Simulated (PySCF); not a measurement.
# From one method to the next for RbIn, part 2 of 2

PySCF 2.14.0; each run moves one setting of the base script, with the edits that it forces.

### 4 Revpbe (UKS)

Variant 2 changes functional: none (Hartree–Fock) → revpbe; SCF type: UHF → UKS; step after the SCF: mp2 → analyze.

File input.py:

```python
from pyscf import gto, dft

mol = gto.M(
    atom='Rb 0 0 0; In 0 0 3.45',
    basis='def2-svpd',
    ecp={'Rb': 'def2-svpd', 'In': 'def2-svpd'},
    charge=0,
    spin=0,
    verbose=4,
)
mf = dft.UKS(mol, xc='revpbe')
mf.kernel()
mf.mulliken_pop()
mf.dip_moment()
print('orbital energies (hartree):', [e[max(0, n-3):n+3].round(4) for e, n in zip(mf.mo_energy, mol.nelec)])
```

Started as:

```bash
$ OMP_NUM_THREADS=1 python input.py
```

Standard output:

```text
[... 20 set-up lines left out, the same as in an earlier log ...]
******** <class 'pyscf.dft.uks.UKS'> ********
method = UKS
[... 13 set-up lines left out, the same as in an earlier log ...]
XC library pyscf.dft.libxc version 7.0.0
    S. Lehtola, C. Steigemann, M. J.T. Oliveira, and M. A.L. Marques.,  SoftwareX 7, 1–5 (2018)
XC functionals = revpbe
    Y. Zhang and W. Yang.,  Phys. Rev. Lett. 80, 890 (1998)
    J. P. Perdew, K. Burke, and M. Ernzerhof.,  Phys. Rev. Lett. 77, 3865 (1996)
    J. P. Perdew, K. Burke, and M. Ernzerhof.,  Phys. Rev. Lett. 78, 1396 (1997)
radial grids:
    Treutler-Ahlrichs [JCP 102, 346 (1995); DOI:10.1063/1.469408] (M4) radial grids
[... 1 set-up line left out, the same as in an earlier log ...]
becke partition: Becke, JCP 88, 2547 (1988); DOI:10.1063/1.454033
pruning grids: <function nwchem_prune>
grids dens level: 3
symmetrized grids: False
atomic radii adjust function: <function treutler_atomic_radii_adjust>
small_rho_cutoff = 0
[... 1 set-up line left out, the same as in an earlier log ...]
tot grids = 43784
init E= -190.707029052881
[... the frontier-level lines of each cycle are left out ...]
cycle= 1 E= -213.453576372336  delta_E= -22.7  |g|=  1.3  |ddm|= 9.23
cycle= 2 E= -192.903326458385  delta_E= 20.6  |g|= 4.68  |ddm|= 8.35

cycle= 3 E= -214.122997059783  delta_E= -21.2  |g|= 0.303  |ddm|= 7.28
cycle= 4 E= -214.064431964932  delta_E= 0.0586  |g|= 0.314  |ddm|= 3.29
cycle= 5 E= -214.255611392709  delta_E= -0.191  |g|= 0.121  |ddm|= 2.93
cycle= 6 E= -214.275938044073  delta_E= -0.0203  |g|= 0.0685  |ddm|= 0.917
cycle= 7 E= -214.286795720965  delta_E= -0.0109  |g|= 0.00992  |ddm|= 0.468
cycle= 8 E= -214.28692820831  delta_E= -0.000132  |g|= 0.00334  |ddm|= 0.0483
cycle= 9 E= -214.286941140125  delta_E= -1.29e-05  |g|= 0.00108  |ddm|= 0.0109
cycle= 10 E= -214.286943806923  delta_E= -2.67e-06  |g|= 0.000242  |ddm|= 0.00689
cycle= 11 E= -214.286943901258  delta_E= -9.43e-08  |g|= 9.72e-05  |ddm|= 0.000795
cycle= 12 E= -214.286943925619  delta_E= -2.44e-08  |g|= 2.2e-06  |ddm|= 0.000552
cycle= 13 E= -214.286943925623  delta_E= -4.35e-12  |g|= 7.54e-07  |ddm|= 1.35e-05
Extra cycle  E= -214.286943925618  delta_E= 5.43e-12  |g|= 1.74e-06  |ddm|= 1.16e-05
converged SCF energy = -214.286943925618  <S^2> = 1.7994495e-12  2S+1 = 1
 ** Mulliken pop       alpha | beta **
pop of  0 Rb 4s        0.28417 | 0.28417
pop of  0 Rb 5s        0.38903 | 0.38903
pop of  0 Rb 6s        0.32553 | 0.32553
pop of  0 Rb 7s        0.35037 | 0.35036
pop of  0 Rb 8s        0.10715 | 0.10715
pop of  0 Rb 4px       0.85707 | 0.85707
pop of  0 Rb 4py       0.85707 | 0.85707
pop of  0 Rb 4pz       0.85929 | 0.85929
pop of  0 Rb 5px       0.14120 | 0.14120
pop of  0 Rb 5py       0.14120 | 0.14120
pop of  0 Rb 5pz       0.13597 | 0.13597
pop of  0 Rb 6px       0.00087 | 0.00087
pop of  0 Rb 6py       0.00087 | 0.00087
pop of  0 Rb 6pz      -0.00284 | -0.00284
pop of  0 Rb 7px      -0.00004 | -0.00004
pop of  0 Rb 7py      -0.00004 | -0.00004
pop of  0 Rb 7pz       0.00163 | 0.00163
pop of  0 Rb 4dxy      0.00000 | 0.00000
pop of  0 Rb 4dyz      0.00005 | 0.00005
pop of  0 Rb 4dz^2     0.00677 | 0.00677
pop of  0 Rb 4dxz      0.00005 | 0.00005
pop of  0 Rb 4dx2-y2    0.00000 | 0.00000
pop of  0 Rb 5dxy      0.00002 | 0.00002
pop of  0 Rb 5dyz     -0.00000 | -0.00000
pop of  0 Rb 5dz^2    -0.00233 | -0.00233
pop of  0 Rb 5dxz     -0.00000 | -0.00000
pop of  0 Rb 5dx2-y2    0.00002 | 0.00002
pop of  1 In 4s        1.30213 | 1.30213
pop of  1 In 5s       -0.30054 | -0.30054
pop of  1 In 6s        0.65129 | 0.65129
pop of  1 In 7s        0.31333 | 0.31333
pop of  1 In 8s       -0.00254 | -0.00254
pop of  1 In 4px       0.54304 | 0.54304
pop of  1 In 4py       0.54304 | 0.54304
pop of  1 In 4pz       0.53465 | 0.53465
pop of  1 In 5px       0.45679 | 0.45679
pop of  1 In 5py       0.45679 | 0.45679
pop of  1 In 5pz       0.46764 | 0.46764
pop of  1 In 6px       0.00005 | 0.00005
pop of  1 In 6py       0.00005 | 0.00005
pop of  1 In 6pz       0.26999 | 0.26999
pop of  1 In 7px       0.00044 | 0.00044
pop of  1 In 7py       0.00044 | 0.00044
pop of  1 In 7pz       0.30484 | 0.30484
pop of  1 In 4dxy      0.96136 | 0.96136
pop of  1 In 4dyz      0.96078 | 0.96078
pop of  1 In 4dz^2     0.96089 | 0.96089
pop of  1 In 4dxz      0.96078 | 0.96078
pop of  1 In 4dx2-y2    0.96136 | 0.96136
pop of  1 In 5dxy      0.03895 | 0.03895
pop of  1 In 5dyz      0.03953 | 0.03953
pop of  1 In 5dz^2     0.04117 | 0.04117
pop of  1 In 5dxz      0.03953 | 0.03953
pop of  1 In 5dx2-y2    0.03895 | 0.03895
pop of  1 In 6dxy     -0.00034 | -0.00034
pop of  1 In 6dyz      0.00024 | 0.00024
pop of  1 In 6dz^2     0.00241 | 0.00241
pop of  1 In 6dxz      0.00024 | 0.00024
pop of  1 In 6dx2-y2   -0.00034 | -0.00034
In total            15.00000 | 15.00000
 ** Mulliken atomic charges   ( Nelec_alpha | Nelec_beta ) **
charge of  0Rb =      0.09387  (     4.45306      4.45306 )
charge of  1In =     -0.09387  (    10.54694     10.54694 )
Dipole moment(X, Y, Z, Debye):  0.00000,  0.00000, -2.85737
orbital energies (hartree): [array([-0.5713, -0.2854, -0.0901, -0.0825, -0.0825, -0.0494]), array([-0.5713, -0.2854, -0.0901, -0.0825, -0.0825, -0.0494])]
```

Run time: 2.9 s. Hardware: 1 thread of Intel Xeon 6975P-C, shared host; peak memory 0.23 GiB.

This run: E(SCF) = -214.286944 Eh, 13 cycles, μ = 2.86 D.

### 5 SCF alone

Variant 3 changes step after the SCF: mp2 → none.

File input.py:

```python
from pyscf import gto, scf

mol = gto.M(
    atom='Rb 0 0 0; In 0 0 3.45',
    basis='def2-svpd',
    ecp={'Rb': 'def2-svpd', 'In': 'def2-svpd'},
    charge=0,
    spin=0,
    verbose=4,
)
mf = scf.UHF(mol)
mf.kernel()
mf.dip_moment()
print('orbital energies (hartree):', [e[max(0, n-3):n+3].round(4) for e, n in zip(mf.mo_energy, mol.nelec)])
```

Started as:

```bash
$ OMP_NUM_THREADS=1 python input.py
```

Standard output:

```text
[... 36 set-up lines left out, the same as in an earlier log ...]
init E= -188.552441950681
[... the frontier-level lines of each cycle are left out ...]
cycle= 1 E= -212.522431118342  delta_E=  -24  |g|= 0.901  |ddm|= 8.53
cycle= 2 E= -212.780333704388  delta_E= -0.258  |g|= 0.48  |ddm|= 3.05
cycle= 3 E= -212.97430688108  delta_E= -0.194  |g|= 0.0957  |ddm|= 1.29
cycle= 4 E= -212.986598912943  delta_E= -0.0123  |g|= 0.0172  |ddm|= 0.407
cycle= 5 E= -212.987644486318  delta_E= -0.00105  |g|= 0.00551  |ddm|= 0.172
cycle= 6 E= -212.987807662681  delta_E= -0.000163  |g|= 0.00153  |ddm|= 0.0728
cycle= 7 E= -212.987819196401  delta_E= -1.15e-05  |g|= 0.000439  |ddm|= 0.0158
cycle= 8 E= -212.987820264429  delta_E= -1.07e-06  |g|= 0.000112  |ddm|= 0.00448
cycle= 9 E= -212.987820364617  delta_E= -1e-07  |g|= 4.17e-05  |ddm|= 0.00185
cycle= 10 E= -212.987820383528  delta_E= -1.89e-08  |g|= 2.1e-05  |ddm|= 0.00092
cycle= 11 E= -212.987820388398  delta_E= -4.87e-09  |g|= 2e-05  |ddm|= 0.000266
cycle= 12 E= -212.987820388341  delta_E= 5.72e-11  |g|= 2.01e-05  |ddm|= 1.52e-05
Extra cycle  E= -212.987820392441  delta_E= -4.1e-09  |g|= 2.33e-05  |ddm|= 0.000164
converged SCF energy = -212.987820392441  <S^2> = 7.7689105e-07  2S+1 = 1.0000016
Dipole moment(X, Y, Z, Debye):  0.00000, -0.00000, -5.74616
orbital energies (hartree): [array([-0.7957, -0.3801, -0.1398,  0.0044,  0.0058,  0.0058]), array([-0.7957, -0.3801, -0.1399,  0.0044,  0.0058,  0.0058])]
```

Run time: 0.78 s. Hardware: 1 thread of Intel Xeon 6975P-C, shared host.

Result: E(SCF) = -212.987820 Eh (no change), 12 cycles, μ = 5.75 D.

### 6 X3lyp (UKS)

Variant 4 changes functional: none (Hartree–Fock) → x3lyp; SCF type: UHF → UKS; step after the SCF: mp2 → analyze.

File input.py:

```python
from pyscf import gto, dft

mol = gto.M(
    atom='Rb 0 0 0; In 0 0 3.45',
    basis='def2-svpd',
    ecp={'Rb': 'def2-svpd', 'In': 'def2-svpd'},
    charge=0,
    spin=0,
    verbose=4,
)
mf = dft.UKS(mol, xc='x3lyp')
mf.kernel()
mf.mulliken_pop()
mf.dip_moment()
print('orbital energies (hartree):', [e[max(0, n-3):n+3].round(4) for e, n in zip(mf.mo_energy, mol.nelec)])
```

Started as:

```bash
$ OMP_NUM_THREADS=1 python input.py
```

Standard output:

```text
[... 37 set-up lines left out, the same as in an earlier log ...]
XC functionals = x3lyp
    X. Xu and W. A. Goddard.,  Proc. Natl. Acad. Sci. U. S. A. 101, 2673 (2004)
[... 11 set-up lines left out, the same as in an earlier log ...]
init E= -190.434225796134
[... the frontier-level lines of each cycle are left out ...]
cycle= 1 E= -213.462519795546  delta_E=  -23  |g|= 1.17  |ddm|= 9.05
cycle= 2 E= -213.031269593615  delta_E= 0.431  |g|= 1.52  |ddm|=  4.8
cycle= 3 E= -214.175705349553  delta_E= -1.14  |g|= 0.12  |ddm|= 2.61
cycle= 4 E= -214.12793448894  delta_E= 0.0478  |g|= 0.19  |ddm|= 1.61
cycle= 5 E= -214.207606175569  delta_E= -0.0797  |g|= 0.0129  |ddm|=  1.1
cycle= 6 E= -214.207861306128  delta_E= -0.000255  |g|= 0.005  |ddm|= 0.0577
cycle= 7 E= -214.20788415681  delta_E= -2.29e-05  |g|= 0.000549  |ddm|= 0.0119
cycle= 8 E= -214.207884970396  delta_E= -8.14e-07  |g|= 0.000153  |ddm|= 0.00532
cycle= 9 E= -214.207885019143  delta_E= -4.87e-08  |g|= 2.13e-05  |ddm|= 0.000726
cycle= 10 E= -214.207885020668  delta_E= -1.52e-09  |g|= 2.47e-06  |ddm|= 0.000225
cycle= 11 E= -214.2078850207  delta_E= -3.22e-11  |g|= 5.71e-07  |ddm|= 3.93e-05
Extra cycle  E= -214.207885020699  delta_E= 8.53e-13  |g|= 9.39e-07  |ddm|= 9.06e-06
converged SCF energy = -214.207885020699  <S^2> = 4.3876014e-12  2S+1 = 1
 ** Mulliken pop       alpha | beta **
pop of  0 Rb 4s        0.28272 | 0.28272
pop of  0 Rb 5s        0.38676 | 0.38676
pop of  0 Rb 6s        0.32804 | 0.32804
pop of  0 Rb 7s        0.36805 | 0.36806
pop of  0 Rb 8s        0.09944 | 0.09944
pop of  0 Rb 4px       0.85296 | 0.85296
pop of  0 Rb 4py       0.85296 | 0.85296
pop of  0 Rb 4pz       0.85607 | 0.85607
pop of  0 Rb 5px       0.14556 | 0.14556
pop of  0 Rb 5py       0.14556 | 0.14556
pop of  0 Rb 5pz       0.13952 | 0.13952
pop of  0 Rb 6px       0.00081 | 0.00081
pop of  0 Rb 6py       0.00081 | 0.00081
pop of  0 Rb 6pz      -0.00515 | -0.00515
pop of  0 Rb 7px      -0.00003 | -0.00003
pop of  0 Rb 7py      -0.00003 | -0.00003
pop of  0 Rb 7pz       0.00148 | 0.00148
pop of  0 Rb 4dxy      0.00000 | 0.00000
pop of  0 Rb 4dyz      0.00004 | 0.00004
pop of  0 Rb 4dz^2     0.00612 | 0.00612
pop of  0 Rb 4dxz      0.00004 | 0.00004
pop of  0 Rb 4dx2-y2    0.00000 | 0.00000
pop of  0 Rb 5dxy      0.00002 | 0.00002
pop of  0 Rb 5dyz      0.00001 | 0.00001
pop of  0 Rb 5dz^2    -0.00418 | -0.00418
pop of  0 Rb 5dxz      0.00001 | 0.00001
pop of  0 Rb 5dx2-y2    0.00002 | 0.00002
pop of  1 In 4s        1.30119 | 1.30119
pop of  1 In 5s       -0.30017 | -0.30017
pop of  1 In 6s        0.63719 | 0.63719
pop of  1 In 7s        0.33211 | 0.33211
pop of  1 In 8s       -0.00761 | -0.00762
pop of  1 In 4px       0.54249 | 0.54249
pop of  1 In 4py       0.54249 | 0.54249
pop of  1 In 4pz       0.53422 | 0.53422
pop of  1 In 5px       0.45670 | 0.45670
pop of  1 In 5py       0.45670 | 0.45670
pop of  1 In 5pz       0.46761 | 0.46761
pop of  1 In 6px       0.00074 | 0.00074
pop of  1 In 6py       0.00074 | 0.00074
pop of  1 In 6pz       0.26683 | 0.26683
pop of  1 In 7px       0.00030 | 0.00030
pop of  1 In 7py       0.00030 | 0.00030
pop of  1 In 7pz       0.30512 | 0.30512
pop of  1 In 4dxy      0.96316 | 0.96316
pop of  1 In 4dyz      0.96279 | 0.96279
pop of  1 In 4dz^2     0.96265 | 0.96265
pop of  1 In 4dxz      0.96279 | 0.96279
pop of  1 In 4dx2-y2    0.96316 | 0.96316
pop of  1 In 5dxy      0.03716 | 0.03716
pop of  1 In 5dyz      0.03751 | 0.03751
pop of  1 In 5dz^2     0.03943 | 0.03943
pop of  1 In 5dxz      0.03751 | 0.03751
pop of  1 In 5dx2-y2    0.03716 | 0.03716
pop of  1 In 6dxy     -0.00034 | -0.00034
pop of  1 In 6dyz      0.00012 | 0.00012
pop of  1 In 6dz^2     0.00259 | 0.00259
pop of  1 In 6dxz      0.00012 | 0.00012
pop of  1 In 6dx2-y2   -0.00034 | -0.00034
In total            15.00000 | 15.00000
 ** Mulliken atomic charges   ( Nelec_alpha | Nelec_beta ) **
charge of  0Rb =      0.08483  (     4.45758      4.45758 )
charge of  1In =     -0.08483  (    10.54242     10.54242 )
Dipole moment(X, Y, Z, Debye): -0.00000,  0.00000, -3.10153
orbital energies (hartree): [array([-0.6255, -0.3191, -0.1074, -0.066 , -0.066 , -0.041 ]), array([-0.6255, -0.3191, -0.1074, -0.066 , -0.066 , -0.041 ])]
```

It took 2.9 s on 1 thread of Intel Xeon 6975P-C, shared host; peak memory 0.23 GiB.

This run: E(SCF) = -214.207885 Eh, 11 cycles, μ = 3.10 D.

### 7 Frequency run

Variant 5 changes step after the SCF: mp2 → frequency.

File input.py:

```python
from pyscf import gto, scf
from pyscf.hessian import thermo

mol = gto.M(
    atom='Rb 0 0 0; In 0 0 3.45',
    basis='def2-svpd',
    ecp={'Rb': 'def2-svpd', 'In': 'def2-svpd'},
    charge=0,
    spin=0,
    verbose=4,
)
mf = scf.UHF(mol)
mf.kernel()
hess = mf.Hessian().kernel()
print('wavenumber (cm^-1) =', thermo.harmonic_analysis(mol, hess)['freq_wavenumber'].round(1))
mf.dip_moment()
print('orbital energies (hartree):', [e[max(0, n-3):n+3].round(4) for e, n in zip(mf.mo_energy, mol.nelec)])
```

Started as:

```bash
$ OMP_NUM_THREADS=1 python input.py
```

Standard output:

```text
[... 36 set-up lines left out, the same as in an earlier log ...]
init E= -188.552441950681
[... the frontier-level lines of each cycle are left out ...]
cycle= 1 E= -212.522431118342  delta_E=  -24  |g|= 0.901  |ddm|= 8.53
cycle= 2 E= -212.780333704388  delta_E= -0.258  |g|= 0.48  |ddm|= 3.05
cycle= 3 E= -212.97430688108  delta_E= -0.194  |g|= 0.0957  |ddm|= 1.29
cycle= 4 E= -212.986598912943  delta_E= -0.0123  |g|= 0.0172  |ddm|= 0.407
cycle= 5 E= -212.987644486318  delta_E= -0.00105  |g|= 0.00551  |ddm|= 0.172
cycle= 6 E= -212.987807662681  delta_E= -0.000163  |g|= 0.00153  |ddm|= 0.0728
cycle= 7 E= -212.987819196401  delta_E= -1.15e-05  |g|= 0.000439  |ddm|= 0.0158
cycle= 8 E= -212.987820264429  delta_E= -1.07e-06  |g|= 0.000112  |ddm|= 0.00448
cycle= 9 E= -212.987820364617  delta_E= -1e-07  |g|= 4.17e-05  |ddm|= 0.00185
cycle= 10 E= -212.987820383528  delta_E= -1.89e-08  |g|= 2.1e-05  |ddm|= 0.00092
cycle= 11 E= -212.987820388398  delta_E= -4.87e-09  |g|= 2e-05  |ddm|= 0.000266
cycle= 12 E= -212.987820388341  delta_E= 5.72e-11  |g|= 2.01e-05  |ddm|= 1.52e-05
Extra cycle  E= -212.987820392441  delta_E= -4.1e-09  |g|= 2.33e-05  |ddm|= 0.000164
converged SCF energy = -212.987820392441  <S^2> = 7.7689105e-07  2S+1 = 1.0000016
wavenumber (cm^-1) = [128.7]
Dipole moment(X, Y, Z, Debye):  0.00000, -0.00000, -5.74616
orbital energies (hartree): [array([-0.7957, -0.3801, -0.1398,  0.0044,  0.0058,  0.0058]), array([-0.7957, -0.3801, -0.1399,  0.0044,  0.0058,  0.0058])]
```

Run time: 13 s. Hardware: 1 thread of Intel Xeon 6975P-C, shared host.

This run: E(SCF) = -212.987820 Eh (no change), 12 cycles, μ = 5.75 D, wavenumbers 129 cm⁻¹.

The bond length is a typed value, not an optimised one, so the wavenumber is not that of the minimum.

### 8 Bhandhlyp (UKS)

Variant 6 changes functional: none (Hartree–Fock) → bhandhlyp; SCF type: UHF → UKS; step after the SCF: mp2 → analyze.

File input.py:

```python
from pyscf import gto, dft

mol = gto.M(
    atom='Rb 0 0 0; In 0 0 3.45',
    basis='def2-svpd',
    ecp={'Rb': 'def2-svpd', 'In': 'def2-svpd'},
    charge=0,
    spin=0,
    verbose=4,
)
mf = dft.UKS(mol, xc='bhandhlyp')
mf.kernel()
mf.mulliken_pop()
mf.dip_moment()
print('orbital energies (hartree):', [e[max(0, n-3):n+3].round(4) for e, n in zip(mf.mo_energy, mol.nelec)])
```

Started as:

```bash
$ OMP_NUM_THREADS=1 python input.py
```

Standard output:

```text
[... 37 set-up lines left out, the same as in an earlier log ...]
XC functionals = bhandhlyp
    A. D. Becke.,  J. Chem. Phys. 98, 1372 (1993)
    Defined through Gaussian implementation.
[... 11 set-up lines left out, the same as in an earlier log ...]
init E= -190.047181398982
[... the frontier-level lines of each cycle are left out ...]
cycle= 1 E= -213.459232013482  delta_E= -23.4  |g|= 1.02  |ddm|= 8.83
cycle= 2 E= -213.504120714374  delta_E= -0.0449  |g|= 0.943  |ddm|= 4.04
cycle= 3 E= -214.048668469033  delta_E= -0.545  |g|= 0.132  |ddm|= 2.03
cycle= 4 E= -214.07595933759  delta_E= -0.0273  |g|= 0.0693  |ddm|= 0.995
cycle= 5 E= -214.083550662567  delta_E= -0.00759  |g|= 0.00473  |ddm|= 0.289
cycle= 6 E= -214.083628924832  delta_E= -7.83e-05  |g|= 0.00123  |ddm|= 0.0387
cycle= 7 E= -214.083633547141  delta_E= -4.62e-06  |g|= 0.000348  |ddm|= 0.00854
cycle= 8 E= -214.083634096982  delta_E= -5.5e-07  |g|= 6.25e-05  |ddm|= 0.00359
cycle= 9 E= -214.083634126707  delta_E= -2.97e-08  |g|= 2.1e-05  |ddm|= 0.000943
cycle= 10 E= -214.083634128441  delta_E= -1.73e-09  |g|= 4.11e-06  |ddm|= 0.000226
cycle= 11 E= -214.083634128512  delta_E= -7.08e-11  |g|= 1.29e-06  |ddm|= 4.84e-05
Extra cycle  E= -214.083634128515  delta_E= -3.47e-12  |g|= 7.32e-07  |ddm|= 9.5e-06
converged SCF energy = -214.083634128515  <S^2> = 5.9874843e-09  2S+1 = 1
 ** Mulliken pop       alpha | beta **
pop of  0 Rb 4s        0.28050 | 0.28050
pop of  0 Rb 5s        0.37724 | 0.37725
pop of  0 Rb 6s        0.33741 | 0.33741
pop of  0 Rb 7s        0.33028 | 0.33035
pop of  0 Rb 8s        0.10266 | 0.10268
pop of  0 Rb 4px       0.85510 | 0.85510
pop of  0 Rb 4py       0.85510 | 0.85510
pop of  0 Rb 4pz       0.85770 | 0.85770
pop of  0 Rb 5px       0.14377 | 0.14377
pop of  0 Rb 5py       0.14377 | 0.14377
pop of  0 Rb 5pz       0.13854 | 0.13854
pop of  0 Rb 6px       0.00062 | 0.00062
pop of  0 Rb 6py       0.00062 | 0.00062
pop of  0 Rb 6pz      -0.00420 | -0.00420
pop of  0 Rb 7px      -0.00002 | -0.00002
pop of  0 Rb 7py      -0.00002 | -0.00002
pop of  0 Rb 7pz       0.00182 | 0.00182
pop of  0 Rb 4dxy      0.00000 | 0.00000
pop of  0 Rb 4dyz      0.00006 | 0.00006
pop of  0 Rb 4dz^2     0.00661 | 0.00661
pop of  0 Rb 4dxz      0.00006 | 0.00006
pop of  0 Rb 4dx2-y2    0.00000 | 0.00000
pop of  0 Rb 5dxy      0.00002 | 0.00002
pop of  0 Rb 5dyz      0.00001 | 0.00001
pop of  0 Rb 5dz^2    -0.00446 | -0.00446
pop of  0 Rb 5dxz      0.00001 | 0.00001
pop of  0 Rb 5dx2-y2    0.00002 | 0.00002
pop of  1 In 4s        1.30006 | 1.30006
pop of  1 In 5s       -0.30002 | -0.30002
pop of  1 In 6s        0.60167 | 0.60168
pop of  1 In 7s        0.37352 | 0.37352
pop of  1 In 8s       -0.01029 | -0.01029
pop of  1 In 4px       0.54238 | 0.54238
pop of  1 In 4py       0.54238 | 0.54238
pop of  1 In 4pz       0.53406 | 0.53406
pop of  1 In 5px       0.45625 | 0.45625
pop of  1 In 5py       0.45625 | 0.45625
pop of  1 In 5pz       0.46743 | 0.46743
pop of  1 In 6px       0.00137 | 0.00137
pop of  1 In 6py       0.00137 | 0.00137
pop of  1 In 6pz       0.26479 | 0.26475
pop of  1 In 7px       0.00018 | 0.00018
pop of  1 In 7py       0.00018 | 0.00018
pop of  1 In 7pz       0.33927 | 0.33923
pop of  1 In 4dxy      0.96700 | 0.96700
pop of  1 In 4dyz      0.96639 | 0.96639
pop of  1 In 4dz^2     0.96613 | 0.96613
pop of  1 In 4dxz      0.96639 | 0.96639
pop of  1 In 4dx2-y2    0.96700 | 0.96700
pop of  1 In 5dxy      0.03328 | 0.03328
pop of  1 In 5dyz      0.03383 | 0.03383
pop of  1 In 5dz^2     0.03597 | 0.03597
pop of  1 In 5dxz      0.03383 | 0.03383
pop of  1 In 5dx2-y2    0.03328 | 0.03328
pop of  1 In 6dxy     -0.00030 | -0.00030
pop of  1 In 6dyz      0.00008 | 0.00008
pop of  1 In 6dz^2     0.00331 | 0.00331
pop of  1 In 6dxz      0.00008 | 0.00008
pop of  1 In 6dx2-y2   -0.00030 | -0.00030
In total            15.00000 | 15.00000
 ** Mulliken atomic charges   ( Nelec_alpha | Nelec_beta ) **
charge of  0Rb =      0.15349  (     4.42321      4.42329 )
charge of  1In =     -0.15349  (    10.57679     10.57671 )
Dipole moment(X, Y, Z, Debye): -0.00000, -0.00000, -4.13695
orbital energies (hartree): [array([-0.6947, -0.3474, -0.1229, -0.0344, -0.0344, -0.024 ]), array([-0.6947, -0.3474, -0.1229, -0.0344, -0.0344, -0.024 ])]
```

It took 2.8 s on 1 thread of Intel Xeon 6975P-C, shared host.

This run: E(SCF) = -214.083634 Eh, 11 cycles, μ = 4.14 D.

### 9 Comparison

What follows sums up all 2 parts.

| run | E(SCF) (hartree) | from base (eV) | cycles | gap (eV) | SCF dipole (D) | after the SCF |
| --- | --- | --- | --- | --- | --- | --- |
| base | -212.987820 | 0 | 12 | 3.92 | 5.75 | MP2 correlation -3.547 eV, core frozen |
| CASCI (ROHF) | -212.987820 | 0.0000 | 12 | n/a | 5.75 | CASCI correlation -0.045 eV |
| revpbe (UKS) | -214.286944 | not comparable | 13 | 0.21 | 2.86 | n/a |
| SCF alone | -212.987820 | 0.0000 | 12 | 3.92 | 5.75 | n/a |
| x3lyp (UKS) | -214.207885 | not comparable | 11 | 1.13 | 3.10 | n/a |
| frequency run | -212.987820 | 0.0000 | 12 | 3.92 | 5.75 | highest mode 129 cm⁻¹ |
| bhandhlyp (UKS) | -214.083634 | not comparable | 11 | 2.41 | 4.14 | n/a |

Wall time on 1 thread of Intel Xeon 6975P-C, shared host, start-up included: base 0.97 s; CASCI (ROHF) 0.98 s; revpbe (UKS) 2.9 s; SCF alone 0.78 s; x3lyp (UKS) 2.9 s; frequency run 13 s; bhandhlyp (UKS) 2.8 s.

What this shows: The gap between the frontier levels is 0.2 eV with revpbe (0 % exact exchange) and 2.4 eV with bhandhlyp (50 %): exact exchange opens it. Total energies of different functionals can't be compared with each other; differences within one functional can. The dearest run is “frequency run”, at 13 s against 0.97 s.
